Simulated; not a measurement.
This session for a single point of LiSb3 (distorted cell) with the Python package of the program (0.2.0) holds a mistake.

Interactive session:
```pycon
>>> from collections import Counter
>>> import dft as az
>>> import pandas as pd
>>> from pymatgen.core import Structure
>>> lisb3 = (
...     az.Lattice.of((4.85857, 0.19093, -0.06048), (0.19093, 4.77066, 0.01699), (-0.06048, 0.01699, 4.73386))
...     .atom("Li", (0.98832, 0.00926, 0.99613))
...     .atom("Sb", (0.49577, 0.98852, 0.51376))
...     .atom("Sb", (0.99051, 0.49345, 0.49934))
...     .atom("Sb", (0.50279, 0.48548, 0.99256))
... )
>>> # settings of the run
>>> job = (
...     lisb3.calculation()
...     .functional(az.Functional.PBE, dispersion="d3bjatm")
...     .pseudopotentials("paw")
...     .kpoints(3)
...     .occupations("fixed")
...     .scf(tolerance=1e-07)
...     .band_table()
...     .forces()
...     .bader_charges()
... )
>>> res = job.run()
DeckWarning: basis.ecutwfc = 420 eV, auto-derived from the records' recommended cutoffs: set by Li (normal level)
RunWarning: iter 1: σ=0 fill of 24 bands saw a band overlap (occupied 9.8716 eV > unoccupied 8.0481 eV) — on an unconverged iterate often a transient of an unconverged empty band; one that stands at the close is told there (band_overlap_at_count); if the run fails to converge, the spectrum is likely genuinely metallic [...]
RunWarning: the bands overlap at the fill by count (24 filled at each k-point of a channel): the highest filled level, 9.926875 eV at k-index 12, stands 1.8365 eV over the lowest empty one, 8.090342 eV at k-index 1, so that a fill of the lowest levels lies lower and no gap is reported. A metal, or a carrier in a [...]
>>> data = res.report
>>> data["n_kpoints"], data["n_symmetry_ops"], data["n_pw"]
(14, 1, 2115)
>>> n_atoms = len(data["lattice"]["sites"])
>>> print("F =", round(data["free_energy_ev"], 4), "eV for", n_atoms, "atoms")
F = -19658.6374 eV for 4 atoms
>>> print("E(sigma -> 0) =", round(data["energy_sigma0_ev"], 4), "eV, TS =", round(data["entropy_ts_ev"], 5), "eV")
E(sigma -> 0) = -19658.6374 eV, TS = 0.0 eV
>>> print("closed by", data["closed_by"], "after", data["n_iterations"], "iterations")
closed by deck_thresholds after 7 iterations
>>> fermi = data["fermi_energy_ev"]
>>> print("levels less the Fermi level (eV) at the first k-points")
levels less the Fermi level (eV) at the first k-points
>>> for k, levels in list(zip(data["kpoints_frac"], data["eigenvalues_ev"]))[:4]:
...     print("k = ({:.3f}, {:.3f}, {:.3f})".format(*k))
...     print("   ", " ".join(f"{e - fermi:.3f}" for e in levels))
...
k = (0.000, 0.000, 0.000)
    -48.882 -30.614 -30.608 -30.580 -30.570 -30.554 -30.523 -30.516 -30.510 -30.470 -30.469 -30.353 -30.329 -30.313 -30.261 -30.260 -13.168 -8.698 -8.644 -5.515 -5.165 -5.012 -1.215 -0.596 -0.350 -0.087 0.897 1.214 1.710
k = (0.000, 0.000, 0.333)
    -48.882 -30.598 -30.590 -30.581 -30.563 -30.558 -30.532 -30.517 -30.515 -30.476 -30.474 -30.354 -30.332 -30.316 -30.262 -30.260 -12.569 -10.361 -8.521 -4.908 -4.313 -3.527 -2.198 -1.965 -1.837 -0.989 0.065 1.420 1.697
k = (0.000, 0.333, 0.000)
    -48.882 -30.597 -30.589 -30.578 -30.568 -30.554 -30.534 -30.517 -30.515 -30.475 -30.474 -30.357 -30.335 -30.314 -30.261 -30.260 -12.571 -10.387 -8.559 -4.697 -4.441 -3.516 -2.388 -1.988 -1.625 -0.892 0.610 1.109 1.467
k = (0.000, 0.333, 0.333)
    -48.882 -30.598 -30.585 -30.576 -30.567 -30.554 -30.539 -30.519 -30.506 -30.474 -30.471 -30.357 -30.338 -30.318 -30.263 -30.261 -11.974 -10.313 -9.650 -5.234 -4.119 -3.963 -2.463 -2.108 -1.353 -0.890 0.304 1.848 2.417
>>> final = Structure(res.lattice.cell_ang, [s.symbol for s in res.lattice.sites], [s.position_frac for s in res.lattice.sites])
>>> # first shell of each atom, within 15 % of its shortest distance
>>> for index, site in enumerate(final):
...     near = final.get_neighbors(site, 4.5)
...     edge = 1.15 * min(n.nn_distance for n in near)
...     shell = Counter((round(n.nn_distance, 2), n.specie.symbol) for n in near if n.nn_distance < edge)
...     print(f"{index:2d} {site.specie.symbol:2s}", ", ".join(f"{count} {symbol} at {d:.2f}" for (d, symbol), count in sorted(shell.items())))
...
 0 Li 1 Sb at 3.15, 1 Sb at 3.28, 1 Sb at 3.29, 1 Sb at 3.33, 1 Sb at 3.39, 1 Sb at 3.40, 1 Sb at 3.41, 1 Sb at 3.42, 1 Sb at 3.43, 1 Sb at 3.48, 1 Sb at 3.51, 1 Sb at 3.57
 1 Sb 1 Sb at 3.24, 1 Li at 3.28, 2 Sb at 3.29, 1 Sb at 3.30, 1 Li at 3.40, 1 Sb at 3.41, 1 Li at 3.43, 1 Sb at 3.45, 1 Li at 3.48, 2 Sb at 3.54
 2 Sb 1 Sb at 3.24, 1 Li at 3.29, 1 Sb at 3.30, 1 Li at 3.33, 1 Sb at 3.33, 2 Sb at 3.37, 1 Li at 3.41, 1 Li at 3.42, 1 Sb at 3.50, 2 Sb at 3.54
 3 Sb 1 Li at 3.15, 2 Sb at 3.29, 1 Sb at 3.33, 2 Sb at 3.37, 1 Li at 3.39, 1 Sb at 3.41, 1 Sb at 3.45, 1 Sb at 3.50, 1 Li at 3.51, 1 Li at 3.57
>>> # forces, one row an atom
>>> table = pd.DataFrame(data["forces_ev_ang"], columns=["fx", "fy", "fz"])
>>> table.insert(0, "atom", [site["symbol"] for site in data["lattice"]["sites"]])
>>> table.round(4)
  atom      fx      fy      fz
0   Li  0.0565 -0.0200  0.0511
1   Sb -0.2259 -0.0685  0.4913
2   Sb -0.0984  0.2690 -0.5196
3   Sb  0.2678 -0.1805 -0.0228
>>> charges = res.bader_charges()
>>> for atom in charges.atoms:
...     print(f"Bader charge {atom.symbol:2s} {atom.partial_charge_e:+.3f} e")
...
Bader charge Li +0.886 e
Bader charge Sb -0.281 e
Bader charge Sb -0.365 e
Bader charge Sb -0.240 e
```

No error stopped it. What is wrong with the input all the same?

The fault: fixed occupations, though the bands overlap at this level of theory. The change:

```diff
--- before
+++ after
@@
     .kpoints(3)
-    .occupations("fixed")
+    .occupations("fermi_dirac", width=0.1)
     .scf(tolerance=1e-07)
```

Interactive session:
```pycon
[earlier lines as before]
>>> job = (
...     lisb3.calculation()
...     .functional(az.Functional.PBE, dispersion="d3bjatm")
...     .pseudopotentials("paw")
...     .kpoints(3)
...     .occupations("fermi_dirac", width=0.1)
...     .scf(tolerance=1e-07)
...     .band_table()
...     .forces()
...     .bader_charges()
... )
>>> res = job.run()
DeckWarning: basis.ecutwfc = 420 eV, auto-derived from the records' recommended cutoffs: set by Li (normal level)
>>> data = res.report
>>> data["n_kpoints"], data["n_symmetry_ops"], data["n_pw"]
(14, 1, 2115)
>>> n_atoms = len(data["lattice"]["sites"])
>>> print("F =", round(data["free_energy_ev"], 4), "eV for", n_atoms, "atoms")
F = -19659.5854 eV for 4 atoms
>>> print("E(sigma -> 0) =", round(data["energy_sigma0_ev"], 4), "eV, TS =", round(data["entropy_ts_ev"], 5), "eV")
E(sigma -> 0) = -19659.5446 eV, TS = 0.08152 eV
>>> print("closed by", data["closed_by"], "after", data["n_iterations"], "iterations")
closed by deck_thresholds after 7 iterations
>>> fermi = data["fermi_energy_ev"]
>>> print("levels less the Fermi level (eV) at the first k-points")
levels less the Fermi level (eV) at the first k-points
>>> for k, levels in list(zip(data["kpoints_frac"], data["eigenvalues_ev"]))[:4]:
...     print("k = ({:.3f}, {:.3f}, {:.3f})".format(*k))
...     print("   ", " ".join(f"{e - fermi:.3f}" for e in levels))
...
k = (0.000, 0.000, 0.000)
    -47.357 -29.217 -29.208 -29.193 -29.177 -29.161 -29.120 -29.097 -29.084 -29.072 -29.070 -29.066 -29.059 -29.051 -28.996 -28.983 -11.769 -7.334 -7.212 -4.100 -3.753 -3.615 0.223 0.818 1.075 1.339 2.311 2.631 3.103
k = (0.000, 0.000, 0.333)
    -47.357 -29.206 -29.190 -29.182 -29.171 -29.159 -29.123 -29.121 -29.083 -29.076 -29.071 -29.069 -29.064 -29.056 -28.997 -28.987 -11.177 -8.937 -7.146 -3.502 -2.928 -2.106 -0.745 -0.534 -0.389 0.415 1.447 2.857 3.090
k = (0.000, 0.333, 0.000)
    -47.357 -29.202 -29.186 -29.178 -29.173 -29.164 -29.125 -29.122 -29.092 -29.074 -29.072 -29.066 -29.061 -29.057 -28.996 -28.987 -11.176 -8.971 -7.175 -3.305 -3.041 -2.092 -0.958 -0.556 -0.179 0.524 2.002 2.507 2.901
k = (0.000, 0.333, 0.333)
    -47.357 -29.199 -29.185 -29.175 -29.166 -29.150 -29.136 -29.126 -29.092 -29.081 -29.077 -29.066 -29.059 -29.055 -28.997 -28.989 -10.583 -8.888 -8.273 -3.776 -2.733 -2.575 -1.050 -0.677 0.058 0.498 1.727 3.282 3.909
>>> final = Structure(res.lattice.cell_ang, [s.symbol for s in res.lattice.sites], [s.position_frac for s in res.lattice.sites])
>>> # first shell of each atom, within 15 % of its shortest distance
>>> for index, site in enumerate(final):
...     near = final.get_neighbors(site, 4.5)
...     edge = 1.15 * min(n.nn_distance for n in near)
...     shell = Counter((round(n.nn_distance, 2), n.specie.symbol) for n in near if n.nn_distance < edge)
...     print(f"{index:2d} {site.specie.symbol:2s}", ", ".join(f"{count} {symbol} at {d:.2f}" for (d, symbol), count in sorted(shell.items())))
...
 0 Li 1 Sb at 3.15, 1 Sb at 3.28, 1 Sb at 3.29, 1 Sb at 3.33, 1 Sb at 3.39, 1 Sb at 3.40, 1 Sb at 3.41, 1 Sb at 3.42, 1 Sb at 3.43, 1 Sb at 3.48, 1 Sb at 3.51, 1 Sb at 3.57
 1 Sb 1 Sb at 3.24, 1 Li at 3.28, 2 Sb at 3.29, 1 Sb at 3.30, 1 Li at 3.40, 1 Sb at 3.41, 1 Li at 3.43, 1 Sb at 3.45, 1 Li at 3.48, 2 Sb at 3.54
 2 Sb 1 Sb at 3.24, 1 Li at 3.29, 1 Sb at 3.30, 1 Li at 3.33, 1 Sb at 3.33, 2 Sb at 3.37, 1 Li at 3.41, 1 Li at 3.42, 1 Sb at 3.50, 2 Sb at 3.54
 3 Sb 1 Li at 3.15, 2 Sb at 3.29, 1 Sb at 3.33, 2 Sb at 3.37, 1 Li at 3.39, 1 Sb at 3.41, 1 Sb at 3.45, 1 Sb at 3.50, 1 Li at 3.51, 1 Li at 3.57
>>> # forces, one row an atom
>>> table = pd.DataFrame(data["forces_ev_ang"], columns=["fx", "fy", "fz"])
>>> table.insert(0, "atom", [site["symbol"] for site in data["lattice"]["sites"]])
>>> table.round(4)
  atom      fx      fy      fz
0   Li  0.0476 -0.0219  0.0341
1   Sb -0.0731 -0.0312 -0.0586
2   Sb  0.0909  0.0433 -0.1088
3   Sb -0.0654  0.0098  0.1332
>>> charges = res.bader_charges()
>>> for atom in charges.atoms:
...     print(f"Bader charge {atom.symbol:2s} {atom.partial_charge_e:+.3f} e")
...
Bader charge Li +0.888 e
Bader charge Sb -0.291 e
Bader charge Sb -0.331 e
Bader charge Sb -0.265 e
```

What to keep in mind:
- Total energies depend on the potentials; only differences at equal settings carry meaning. A total without «per atom» is that of the cell as typed.
- The computed bands are complete only to about 2.8 eV above the Fermi level.
- Dispersion corrections can be off by several per cent in the lattices of metals, and by several GPa in the pressure at a fixed cell.
- For a metal this k-point mesh is coarse: on a finer one energies can move by several to tens of meV an atom and pressures by half a GPa or more, differences at one mesh by less.
- The cell is a database structure, distorted on purpose.
- Gaps and levels are Kohn-Sham values on a finite set of k-points, without spin-orbit coupling.
- Warnings are shown shortened and without file and line.
- Hardware and time: 27 s on 1 thread of Arm Neoverse V1 (shared host), peak memory 0.42 GiB.

(Lines on the test bed's own set-up are left out of the output.)
